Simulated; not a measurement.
# CuO: a relaxation, part 2 of 3

The task: find the equilibrium cell of CuO.

DFT PBE+U, scalar-relativistic, plane waves, PAW. The steps go on from the part before.

**3. Relaxing cell and atoms**

The input, input.yaml:

```yaml
crystal:
  lattice:
    - [4.160937, 0.0, 0.0]
    - [0.0, 4.160937, 0.0]
    - [0.0, 0.0, 3.887643]
  atoms:
    - { symbol: Cu, position: [0.0, 0.0, 0.0], spin: 0.36 }
    - { symbol: Cu, position: [0.0, 0.5, 0.5], spin: 0.31 }
    - { symbol: Cu, position: [0.5, 0.0, 0.5], spin: 0.31 }
    - { symbol: O, position: [0.0, 0.5, 0.0], spin: 0.27 }
    - { symbol: O, position: [0.5, 0.0, 0.0], spin: 0.27 }
    - { symbol: O, position: [0.0, 0.0, 0.5], spin: 0.19 }
basis:
  ecutwfc: 420
kpoints:
  mp_grid: { grid: [8, 8, 10] }
hamiltonian:
  xc: pbe
  hubbard: { sites: [{ species: Cu, l: d, u_eff: 4.0 }] }
scf:
  occupations: { method: gaussian, width: 0.1 }
output:
  forces: true
  stress: true
  eigenvalues: true
  populations: true
  write_density: true
  write_potential: true
  elf: true
  volumetric_format: npy
magnetization:
  spin_polarized: true
relax:
  adjacent_minimum: "off"
  f_tol: 0.005
  max_steps: 80
  cell: { stress_tol: 0.05 }
```

Launch:

```bash
> dft run input.yaml --threads 1 --pin off --max-ram 2560MiB --backend cpu --events-out ev --progress --plain --runs-dir out
```

Log:

```text
Warning: RAYON_NUM_THREADS=1 ignored (pool sized by the plan → 1); use --threads N
Cu: projections on atomic orbitals take those of the free atom [Ne] 3s2 3p6 3d10 4s1, of charge +0.00 (hamiltonian.pseudopotentials.projection_atoms); the dataset's partial waves leave at most 2.0e-6 of an orbital's norm unspanned inside its sphere
O: projections on atomic orbitals take those of the free atom [He] 2s2 2p4, of charge +0.00 (hamiltonian.pseudopotentials.projection_atoms); the dataset's partial waves leave at most 1.9e-8 of an orbital's norm unspanned inside its sphere
Engine: dft, aarch64-unknown-linux-gnu
Pseudopotentials: kind: paw
Pseudopotential: Cu, paw, valence charge 19, recommended cutoff 420 eV (normal), Cu.paw
Pseudopotential: O, paw, valence charge 6, recommended cutoff 420 eV (normal), O.paw
Functional definition: PBE
  parameter kappa = 0.804
  parameter beta = 0.06672455060314922
  exchange = pbe_x(kappa = kappa, mu = beta*pi^2/3)
  correlation = pbe_c(beta = beta)
Crystal: 6 atoms, lattice volume = 67.308 Å³
Basis set: ecut = 420 eV, 1309 PW (Γ), exchange–correlation on 60×60×54 points (8 copies of the dense FFT grid, shifted against one another)
Bands: 47, of which v1, the nominal top of the filled ones, is band 38 counted from 1 (37 counted from 0)
Symmetry: 16 space group operations
Space group: P4/mmm (ITA 123), of the structure as read, at distance tolerance 4.1e-5 Å
Magnetic group: BNS 123.339 (UNI 999), of the structure as read, at distance tolerance 4.1e-5 Å
k-points: 90 of 640
Non-local potential: Cu, projectors of the file, l = 0: 3, l = 1: 2, l = 2: 3, l = 3: 1
Non-local potential: O, projectors of the file, l = 0: 2, l = 1: 2, l = 2: 1
PAW form: soft (Blöchl's): semilocal exchange-correlation on the pseudo side does not see the compensation charge
PAW one-centre angular grid: Cu, 590 points (default); XC on 64 Gauss nodes
PAW one-centre angular grid: O, 110 points (default); XC on 64 Gauss nodes
Initial density: superposition of atomic densities (chi_scale 0.1, normalization cell, long waves kept (reshape's long-wave potential 0.03 eV rms))
Starting moments: Σ|m| = 1.71 μB on 6 of 6 sites
Initial wavefunctions: pseudopotential atomic-orbital guess
Functional: x = pbe(κ = 0.804, μ = 0.2195149727645171), c = pbe(β = 0.06672455060314922)
SCF iter   1: F=—  HF=-21569.376839 eV  |F-HF|=—  |Δ(HF+E_count)|=         —  Δρ=5.98e-2 (↑3.77e-2 ↓5.98e-2)  dr2=3.49e0  dr2_m=4.05e-1  M=0.734 μB ∫|m|=0.791 μB  β_m=0.30  ethr=3.10e-3  ⟨swp⟩=5.1  Hψ=27312  notcnv=0  defer=49
preconditioner: auto → Kerker (q_TF=auto, 2.778 Å⁻¹)  [metal: Δε(μ)=0.005 eV  Ē_g=13.380 eV  σ=0.100 eV  W_gap=0.03  n_scr=26 (ndim 8)  ℏωp=32.3 eV  f_vac=0.110  D(μ)=4.40/eV (n_scr^D=48)]
spin=Collinear: Kerker preconditioning applied to the charge; magnetization (m = ρ↑ − ρ↓) channel mixes plain (no charge-response kernel on spin).
SCF iter   2: F=—  HF=-21569.034972 eV  |F-HF|=—  |Δ(HF+E_count)|=   3.42e-1  Δρ=3.08e-2 (↑3.08e-2 ↓2.23e-2)  dr2=3.25e-1  dr2_m=1.81e-1  M=0.572 μB ∫|m|=0.637 μB  β_m=0.30  ethr=3.10e-3  ⟨swp⟩=2.0  Hψ=13551  notcnv=0  defer=688
SCF iter   3: F=—  HF=-21569.200426 eV  |F-HF|=—  |Δ(HF+E_count)|=   1.65e-1  Δρ=2.20e-2 (↑2.20e-2 ↓1.67e-2)  dr2=1.99e-1  dr2_m=1.00e-1  M=0.540 μB ∫|m|=0.598 μB  β_m=0.30  ethr=4.33e-4  ⟨swp⟩=2.0  Hψ=13631  notcnv=0  defer=695
SCF iter   4: F=—  HF=-21569.356264 eV  |F-HF|=—  |Δ(HF+E_count)|=   1.56e-1  Δρ=1.41e-2 (↑1.41e-2 ↓1.06e-2)  dr2=6.76e-2  dr2_m=4.97e-2  M=0.538 μB ∫|m|=0.588 μB  β_m=0.30  ethr=2.66e-4  ⟨swp⟩=2.0  Hψ=12087  notcnv=0  defer=695
SCF iter   5: F=—  HF=-21569.425208 eV  |F-HF|=—  |Δ(HF+E_count)|=   6.89e-2  Δρ=1.06e-2 (↑1.06e-2 ↓6.37e-3)  dr2=5.36e-2  dr2_m=2.98e-2  M=0.502 μB ∫|m|=0.548 μB  β_m=0.30  ethr=9.01e-5  ⟨swp⟩=2.0  Hψ=12915  notcnv=0  defer=687
SCF iter   6: F=—  HF=-21569.446505 eV  |F-HF|=—  |Δ(HF+E_count)|=   2.13e-2  Δρ=7.24e-3 (↑7.24e-3 ↓4.74e-3)  dr2=1.73e-2  dr2_m=1.78e-2  M=0.483 μB ∫|m|=0.525 μB  β_m=0.30  ethr=7.15e-5  ⟨swp⟩=2.5  Hψ=13130  notcnv=0  defer=686
Mixer restart at iter 6: flushing history
spin-set hold released at iteration 6 (site moments contracting): the magnetisation degrees of freedom join the quasi-Newton model from the next iteration; the mixer history was flushed
SCF iter   7: F=—  HF=-21569.455203 eV  |F-HF|=—  |Δ(HF+E_count)|=   8.70e-3  Δρ=5.59e-3 (↑5.59e-3 ↓4.01e-3)  dr2=9.11e-3  dr2_m=1.23e-2  M=0.455 μB ∫|m|=0.493 μB  β_m=0.65  ethr=2.30e-5  ⟨swp⟩=1.0  Hψ=7926  notcnv=0  defer=686
SCF iter   8: F=—  HF=-21569.469953 eV  |F-HF|=—  |Δ(HF+E_count)|=   1.47e-2  Δρ=4.59e-3 (↑3.55e-3 ↓4.59e-3)  dr2=2.60e-2  dr2_m=2.28e-3  M=0.334 μB ∫|m|=0.358 μB  β_m=0.58  ethr=1.21e-5  ⟨swp⟩=2.0  Hψ=13388  notcnv=0  defer=686
SCF iter   9: F=—  HF=-21569.467833 eV  |F-HF|=—  |Δ(HF+E_count)|=   2.12e-3  Δρ=2.71e-3 (↑2.71e-3 ↓1.81e-3)  dr2=4.34e-3  dr2_m=1.65e-3  M=0.325 μB ∫|m|=0.346 μB  β_m=0.79  ethr=1.21e-5  ⟨swp⟩=2.0  Hψ=15004  notcnv=0  defer=690
SCF iter  10: F=—  HF=-21569.469645 eV  |F-HF|=—  |Δ(HF+E_count)|=   1.81e-3  Δρ=2.24e-3 (↑2.24e-3 ↓1.38e-3)  dr2=3.95e-3  dr2_m=8.59e-4  M=0.274 μB ∫|m|=0.288 μB  β_m=0.88  ethr=5.79e-6  ⟨swp⟩=1.9  Hψ=11513  notcnv=0  defer=690
SCF iter  11: F=—  HF=-21569.470398 eV  |F-HF|=—  |Δ(HF+E_count)|=   7.53e-4  Δρ=1.78e-3 (↑1.78e-3 ↓1.07e-3)  dr2=3.58e-3  dr2_m=2.84e-4  M=0.208 μB ∫|m|=0.218 μB  β_m=0.87  ethr=5.26e-6  ⟨swp⟩=2.0  Hψ=12281  notcnv=0  defer=687
SCF iter  12: F=—  HF=-21569.470431 eV  |F-HF|=—  |Δ(HF+E_count)|=   3.38e-5  Δρ=8.95e-4 (↑7.34e-4 ↓8.95e-4)  dr2=1.32e-3  dr2_m=9.18e-5  M=0.183 μB ∫|m|=0.204 μB  β_m=0.78  ethr=4.77e-6  ⟨swp⟩=2.1  Hψ=11744  notcnv=0  defer=679
SCF iter  13: F=—  HF=-21569.470405 eV  |F-HF|=—  |Δ(HF+E_count)|=   2.68e-5  Δρ=8.23e-4 (↑6.04e-4 ↓8.23e-4)  dr2=8.59e-4  dr2_m=3.37e-5  M=0.166 μB ∫|m|=0.200 μB  β_m=0.80  ethr=1.76e-6  ⟨swp⟩=2.0  Hψ=11139  notcnv=0  defer=679
SCF iter  14: F=—  HF=-21569.470384 eV  |F-HF|=—  |Δ(HF+E_count)|=   2.04e-5  Δρ=6.05e-4 (↑3.16e-4 ↓6.05e-4)  dr2=3.94e-4  dr2_m=1.73e-5  M=0.162 μB ∫|m|=0.203 μB  β_m=0.70  ethr=1.15e-6  ⟨swp⟩=2.0  Hψ=10875  notcnv=0  defer=679
SCF iter  15: F=—  HF=-21569.470332 eV  |F-HF|=—  |Δ(HF+E_count)|=   5.19e-5  Δρ=1.82e-4 (↑1.82e-4 ↓1.35e-4)  dr2=2.12e-5  dr2_m=9.20e-6  M=0.157 μB ∫|m|=0.208 μB  β_m=0.85  ethr=5.26e-7  ⟨swp⟩=2.0  Hψ=10646  notcnv=0  defer=679
SCF iter  16: F=—  HF=-21569.470363 eV  |F-HF|=—  |Δ(HF+E_count)|=   3.05e-5  Δρ=2.77e-4 (↑2.77e-4 ↓1.62e-4)  dr2=9.36e-5  dr2_m=4.07e-6  M=0.159 μB ∫|m|=0.211 μB  β_m=0.85  ethr=2.83e-8  ⟨swp⟩=2.0  Hψ=11114  notcnv=0  defer=679
SCF iter  17: F=—  HF=-21569.470358 eV  |F-HF|=—  |Δ(HF+E_count)|=   4.56e-6  Δρ=1.33e-4 (↑7.51e-5 ↓1.33e-4)  dr2=2.07e-5  dr2_m=8.66e-7  M=0.160 μB ∫|m|=0.212 μB  β_m=0.87  ethr=2.83e-8  ⟨swp⟩=2.0  Hψ=13929  notcnv=0  defer=679
SCF iter  18: F=—  HF=-21569.470358 eV  |F-HF|=—  |Δ(HF+E_count)|=   5.62e-7  Δρ=7.25e-5 (↑4.23e-5 ↓7.25e-5)  dr2=6.26e-6  dr2_m=3.01e-7  M=0.160 μB ∫|m|=0.214 μB  β_m=0.94  ethr=2.76e-8  ⟨swp⟩=1.1  Hψ=7819  notcnv=0  defer=679
SCF iter  19: F=—  HF=-21569.470358 eV  |F-HF|=—  |Δ(HF+E_count)|=   1.07e-7  Δρ=1.91e-5 (↑1.91e-5 ↓1.34e-5)  dr2=2.90e-7  dr2_m=8.41e-8  M=0.161 μB ∫|m|=0.216 μB  β_m=0.97  ethr=8.34e-9  ⟨swp⟩=1.6  Hψ=8691  notcnv=0  defer=679
SCF iter  20: F=—  HF=-21569.470358 eV  |F-HF|=—  |Δ(HF+E_count)|=   1.37e-7  Δρ=2.27e-5 (↑2.27e-5 ↓1.23e-5)  dr2=5.54e-7  dr2_m=3.86e-8  M=0.161 μB ∫|m|=0.216 μB  β_m=0.97  ethr=3.86e-10  ⟨swp⟩=2.3  Hψ=11736  notcnv=0  defer=679
iter 21 did not close the SCF: its close was put off for a magnetic moment that had not settled (scf_convergence_deferred on its scf_iter line)
SCF iter  21: F=-21569.470358 eV  HF=-21569.470358 eV  |F-HF|=1.99e-8  |Δ(HF+E_count)|=   2.18e-8  Δρ=6.40e-6 (↑1.77e-6 ↓6.40e-6)  dr2=2.66e-8  dr2_m=7.20e-9  M=0.161 μB ∫|m|=0.217 μB  β_m=0.98  ethr=1.33e-10  ⟨swp⟩=11.4  Hψ=57905  notcnv=0
iter 22 did not close the SCF: its close was put off for a magnetic moment that had not settled (scf_convergence_deferred on its scf_iter line)
SCF iter  22: F=-21569.470358 eV  HF=-21569.470358 eV  |F-HF|=5.58e-8  |Δ(HF+E_count)|=   1.58e-8  Δρ=5.60e-6 (↑5.60e-6 ↓4.25e-6)  dr2=4.24e-8  dr2_m=1.16e-9  M=0.161 μB ∫|m|=0.217 μB  β_m=0.71  ethr=3.54e-11  ⟨swp⟩=5.4  Hψ=46393  notcnv=0
iter 23 did not close the SCF: its close was put off for a magnetic moment that had not settled (scf_convergence_deferred on its scf_iter line)
SCF iter  23: F=-21569.470358 eV  HF=-21569.470358 eV  |F-HF|=3.50e-8  |Δ(HF+E_count)|=   2.55e-9  Δρ=4.46e-6 (↑4.09e-6 ↓4.46e-6)  dr2=2.78e-8  dr2_m=1.05e-9  M=0.161 μB ∫|m|=0.217 μB  β_m=0.55  ethr=3.54e-11  ⟨swp⟩=5.0  Hψ=47122  notcnv=0
iter 24 did not close the SCF: its close was put off for a magnetic moment that had not settled (scf_convergence_deferred on its scf_iter line)
SCF iter  24: F=-21569.470358 eV  HF=-21569.470358 eV  |F-HF|=8.73e-9  |Δ(HF+E_count)|=   3.87e-9  Δρ=2.24e-6 (↑2.23e-6 ↓2.24e-6)  dr2=7.94e-9  dr2_m=3.20e-10  M=0.161 μB ∫|m|=0.217 μB  β_m=0.77  ethr=3.54e-11  ⟨swp⟩=5.0  Hψ=43848  notcnv=0
SCF iter  25: F=-21569.470358 eV  HF=-21569.470358 eV  |F-HF|=1.03e-9  |Δ(HF+E_count)|=  6.00e-10  Δρ=8.26e-7 (↑8.26e-7 ↓7.85e-7)  dr2=1.15e-9  dr2_m=4.91e-11  M=0.161 μB ∫|m|=0.217 μB  ethr=1.06e-11  ⟨swp⟩=5.0  Hψ=42969  notcnv=0
WARN: the starting moments were not kept: 1 of 6 ended reversed and 5 kept their direction, counting a site from 0.1 of the cell's largest site moment. The largest reversed, site 0 (counted from 0, in the order of the report's site_moments_mub), started with +0.36 μB and closes at -2.2e-2 μB in its sphere. The net magnetisation is 1.6e-1 μB in size, at most 0.1 of the 1.71 μB that the starting moments add up to as vectors. The SCF closed on another magnetic arrangement than the starting moments describe; that does not show which of the two is lower. To try another start: change the starting moments (crystal.atoms[].spin, magnetization.per_species, magnetization.initial_magnetization, or on a non-collinear deck that types none of these the spinor_matrix: blocks that start its atoms; where the total moment is fixed, keep their sum and leave initial_magnetization as it is; typed ones take the place of any that the run laid by itself, positive ones on a crystal's lanthanoids without a Hubbard term where scf.initial_density.shell_occupations: [] is typed); see also scf.mixing.spin_hold.
SCF 1 converged in 25 iterations: F = -21569.470358 eV  dr2 = 1.15e-9
relax step   1: F+E_penalty+E_count = -21569.47035770 eV  Δ(F+E_penalty+E_count) = +0.000e0 eV  max|allowed force component| = 5.864e-28 eV/Å  Δτ_max = 0.0000 Å  P = +3.854 GPa  Ω = 67.308 Å³  (25 SCF iters, dr2 threshold 1.00e-7 eV, accepted)
[... 29 lines left out ...]
relax step   2: F+E_penalty+E_count = -21569.48183919 eV  Δ(F+E_penalty+E_count) = -1.148e-2 eV  max|allowed force component| = 1.546e-29 eV/Å  Δτ_max = 0.0000 Å  P = +2.055 GPa  Ω = 68.140 Å³  energy of the carried Pulay correction = -3.419e-3 eV  (14 SCF iters, dr2 threshold 6.00e-7 eV, accepted)
[... 45 lines left out ...]
relax step   4: F+E_penalty+E_count = -21569.48396102 eV  Δ(F+E_penalty+E_count) = +1.952e-4 eV  max|allowed force component| = 4.556e-29 eV/Å  Δτ_max = 0.0000 Å  P = -0.001 GPa  Ω = 69.172 Å³  energy of the carried Pulay correction = -7.613e-3 eV  (10 SCF iters, dr2 threshold 1.95e-8 eV, accepted)
[... 43 lines left out ...]
relax step   6: F+E_penalty+E_count = -21569.49209648 eV  Δ(F+E_penalty+E_count) = +4.605e-4 eV  max|allowed force component| = 5.239e-29 eV/Å  Δτ_max = 0.0000 Å  P = +0.005 GPa  Ω = 69.305 Å³  energy of the carried Pulay correction = -5.484e-4 eV  (12 SCF iters, dr2 threshold 9.62e-8 eV, accepted)
[... 12 lines left out ...]
relax step   7: F+E_penalty+E_count = -21569.49262508 eV  Δ(F+E_penalty+E_count) = -5.286e-4 eV  max|allowed force component| = 2.140e-29 eV/Å  Δτ_max = 0.0000 Å  P = +0.010 GPa  Ω = 69.305 Å³  stress off target by 1.88e-2 GPa  SCF on the basis re-selected at this cell (its energy is not comparable with the rows above)  (7 SCF iters)
[... 1 line left out ...]
SCF converged after 7 iterations
Magnetization: 0.1813 μB (37.5907 up, 37.4093 down)
Absolute magnetization: 0.2398 μB (∫|ρ↑−ρ↓|, with the PAW one-centre terms)
Spin contamination: 0.0364 ħ² per cell (⟨S²⟩ above its minimum at these occupations)
Per-site moments (μB) at R_I (Å): [(-0.023702771231428915, 0.8078191778719336), (0.069658473303327, 0.8078191778719336), (0.0696584733033273, 0.8078191778719336), (0.019582750431352543, 0.8078191778719336), (0.01958275043135328, 0.8078191778719336), (0.02061421734118065, 0.8078191778719336)]
Free energy (F): -21569.492625 eV
Harris-Foulkes:  -21569.492625 eV  (|F-HF|=1.53e-10)
Internal energy: -21569.477144 eV  (E = F + TS)
E sigma→0 (E₀):  -21569.484884 eV
Entropy (-TS):   -0.015481 eV (-2.580 meV/atom)
Fermi energy:    9.071849 eV
--- Per-component energies (eV) ---
  E_band       = -1477.347657
  E_kinetic    = 1412.032249
  E_local      = -16270.777848  (includes V_loc(G=0)·N_el)
  E_nonlocal   = 1336.087428
  E_hartree    = 7101.006974
  E_xc         = -482.397214
  E_vxc        = -619.004982  (∫ρ·V_xc dr)
  E_hubbard    = 2.451147  (on-site DFT+U / exact-exchange correction)
  E_vhub       = -52.229458  (the Hubbard potential's part of the band-sum identity)
  E_paw        = -5475.186929  (= ΣΔE_a)
  E_vpaw       = -1485.477887  (= ΣTr[D̂ρ^β])
  E_aug_tail   = 0.007902  (compensation charges beyond the density's cutoff)
  E_ewald      = -9192.700854
  E_smearing   = -0.015481  (= −TS)
  E_closure    = 0.000000  (closes the sum)
  Σ components = -21569.492625   (vs F -21569.492625, Δ=0.00e0)
--- Forces (eV/Å), atoms counted from 1 ---
  atom   1  Cu    -0.00000000    -0.00000000     0.00000000
  atom   2  Cu     0.00000000    -0.00000000     0.00000000
  atom   3  Cu     0.00000000    -0.00000000     0.00000000
  atom   4  O      0.00000000     0.00000000     0.00000000
  atom   5  O      0.00000000     0.00000000     0.00000000
  atom   6  O      0.00000000     0.00000000     0.00000000
  max |Σ_I F_I| component: 2.31e-29 eV/Å
--- Stress (GPa, compression-positive) ---
        0.018778       0.000000      -0.000000
        0.000000       0.018778      -0.000000
       -0.000000      -0.000000      -0.006915
  P = ⅓ Tr σ = 0.0102 GPa (0.102 kbar)
--- Band table (eV; the first three rows and the last of 180) ---
[... 4 lines left out ...]
Occupation matrices written to <dir>
--- Relaxed structure (5 steps of the walk, 5 accepted, 2 SCFs on fresh bases) ---
  F+E_penalty+E_count = -21569.49262508 eV   max|allowed force component| = 2.140e-29 eV/Å   (the final SCF, on the basis selected at the relaxed cell)
  cell:  # Å, volume = 69.3047 Å³
    - [4.2065038441688785, -1.5821896955025698e-33, -1.2805276806231002e-32]
    - [-1.5821896955025698e-33, 4.2065038441688785, -2.462552055256918e-35]
    - [-1.1964192543985951e-32, -2.3008094714616377e-35, 3.9166990442275567]
  atoms:
    - { symbol: Cu, position: [-2.6559860309548598e-34, -1.5596747547883354e-36, 1.3177747429038154e-82] }
    - { symbol: Cu, position: [2.2037015401006467e-34, 0.5, 0.5] }
    - { symbol: Cu, position: [0.5, -7.926679093392256e-37, 0.5] }
    - { symbol: O, position: [-1.3457179833699605e-34, 0.5, 0.0] }
    - { symbol: O, position: [0.5, 1.6015799783886942e-36, -3.4211388289180104e-49] }
    - { symbol: O, position: [9.240290141960947e-35, 1.423600489389444e-36, 0.5] }
--- Löwdin populations: 6 sites ---
  site symbol       q [e]    m [muB]
     0     Cu     17.9077    -0.0221
     1     Cu     18.1213     0.0637
     2     Cu     18.1213     0.0637
     3      O      6.8414     0.0257
     4      O      6.8414     0.0257
     5      O      6.8575     0.0242
  spilling = 0.004124 (of n_electrons = 75.000000)
```

Wall time 8.4 min (1 thread of Arm Neoverse V1, shared host); peak memory 0.82 GiB.

Step by step:

| step | energy from step 1 (eV/cell) | largest force component (eV/Å) | pressure (GPa) | volume (Å³) |
| --- | --- | --- | --- | --- |
| 1 | 0.0000 | 0.0000 | 3.85 | 67.31 |
| 2 | -0.0115 | 0.0000 | 2.05 | 68.14 |
| 3 | -0.0138 | 0.0000 | 0.08 | 69.12 |
| 4 | -0.0136 | 0.0000 | 0.00 | 69.17 |
| 5 | -0.0222 | 0.0000 | 0.18 | 69.17 |
| 6 | -0.0217 | 0.0000 | 0.01 | 69.30 |
| 7 | -0.0223 | 0.0000 | 0.01 | 69.30 |

Step 1 is the start. Steps 5, 7 each repeat the geometry before them on a plane-wave basis chosen anew, so the energy can jump there without any move.

|  | before | after | change |
| --- | --- | --- | --- |
| a (Å) | 4.161 | 4.207 | +1.1 % |
| b (Å) | 4.161 | 4.207 | +1.1 % |
| c (Å) | 3.888 | 3.917 | +0.7 % |
| volume (Å³/atom) | 11.22 | 11.55 | +3.0 % |
| shortest distance (Å) | 1.944 | 1.958 | +0.7 % |
| space group (0.01 Å) | P4/mmm | P4/mmm | same |

The run keeps the 16 symmetry operations of the start, so it could not have lowered the symmetry.

Site by site:

```csv
atom,moment in the atom's sphere (μB),Löwdin electrons
Cu1,-0.02,17.91
Cu2,0.07,18.12
Cu3,0.07,18.12
O4,0.02,6.84
O5,0.02,6.84
O6,0.02,6.86
```

The Löwdin counts miss 0.31 of the 75 electrons, which the atomic orbitals do not span, so they are no charges.

Density in a lattice plane of the grid's cell (edges 4.21 and 3.92 Å, at 0.000 of the third edge), which holds Cu and O.

Values in e/Å³, 12 rows by 12 columns:
```
27.36 10.28  1.41  0.39  0.90  3.06  5.10  3.06  0.90  0.39  1.41 10.28
 3.20  1.71  0.46  0.24  0.43  1.06  1.67  1.06  0.43  0.24  0.46  1.71
 0.65  0.47  0.25  0.17  0.25  0.47  0.65  0.47  0.25  0.17  0.25  0.47
 1.71  1.08  0.43  0.24  0.46  1.70  3.16  1.70  0.46  0.24  0.43  1.08
 5.31  3.22  0.93  0.39  1.41 10.28 27.32 10.28  1.41  0.39  0.93  3.22
 7.65  5.02  1.35  0.50  2.38 23.30 70.31 23.30  2.38  0.50  1.35  5.02
 5.31  3.22  0.93  0.39  1.41 10.28 27.32 10.28  1.41  0.39  0.93  3.22
 1.71  1.08  0.43  0.24  0.46  1.70  3.16  1.70  0.46  0.24  0.43  1.08
 0.65  0.47  0.25  0.17  0.25  0.47  0.65  0.47  0.25  0.17  0.25  0.47
 3.20  1.71  0.46  0.24  0.43  1.06  1.67  1.06  0.43  0.24  0.46  1.71
27.36 10.28  1.41  0.39  0.90  3.06  5.10  3.06  0.90  0.39  1.41 10.28
70.19 23.26  2.37  0.50  1.29  4.72  7.60  4.72  1.29  0.50  2.37 23.26
```
Columns run along the first of these edges and rows up along the second, over one cell in 12 and 12 even steps from the bottom left corner. Atoms in the plane (fractional): Cu at (1.00, 1.00), Cu at (0.50, 0.50), O at (0.50, 0.00), O at (0.00, 0.50).

ELF in the same plane.

Ten even steps from '0' (0.09) to '9' (0.93):
```
874210147875457874101247
432100036787778763000123
111000013577777531000011
000000001233433210000000
333210000000000000001233
777531000001110000013577
788863000123432100036888
467874101247874210147876
136874101269996210147863
467874101247874210147876
788863000123432100036888
777531000001110000013577
333210000000000000001233
000000001233433210000000
111000013577777531000011
432100036787778763000123
874210147875457874101247
996210147763136774101269
```
Columns run along the first of these edges and rows up along the second, over one cell in 24 and 18 even steps from the bottom left corner. Atoms in the plane (fractional): Cu at (1.00, 1.00), Cu at (0.50, 0.50), O at (0.50, 0.00), O at (0.00, 0.50).

Both are smooth fields of the valence electrons: close to the nuclei they are not physical.

Spin density (up less down) in a lattice plane of the grid's cell (edges 4.21 and 3.92 Å, at 0.000 of the third edge), which holds Cu and O.

Ten even steps from ' ' (-0.11 e/Å³) to '@' (0.32 e/Å³):
```
  ..::::::::::::::::::------::::::::::::::::::..
....::::::::::::::::::------::::::::::::::::::..
::::::::::::::::::::::::::::::::::::::::::::::::
::::::::::::::::::::::::::::::::::::::::::::::::
::::::::::::::::::::::::::::::::::::::::::::::::
::::::::::::::::::::::------::::::::::::::::::::
::::::::::::::::::::--==++==--::::::::::::::::::
::::--::::::::::::--==**%%**==--::::::::::::--::
--------::::::::--==++%%@@%%++==--::::::::------
::::--::::::::::::--==**%%**==--::::::::::::--::
::::::::::::::::::::--==++==--::::::::::::::::::
::::::::::::::::::::::------::::::::::::::::::::
::::::::::::::::::::::::::::::::::::::::::::::::
::::::::::::::::::::::::::::::::::::::::::::::::
::::::::::::::::::::::::::::::::::::::::::::::::
....::::::::::::::::::------::::::::::::::::::..
  ..::::::::::::::::::------::::::::::::::::::..
    ..::::::::::::::::::--::::::::::::::::::..  
```
Columns run along the first of these edges and rows up along the second, over one cell in 24 and 18 even steps from the bottom left corner. Atoms in the plane (fractional): Cu at (1.00, 1.00), Cu at (0.50, 0.50), O at (0.50, 0.00), O at (0.00, 0.50).

Outside the cores ELF peaks at 0.87 beside O, off the lines to its neighbours, 0.6 Å from O; 0.83 in the shell around O, 0.6 Å from O.

(Part 2 of 3 ends here.)
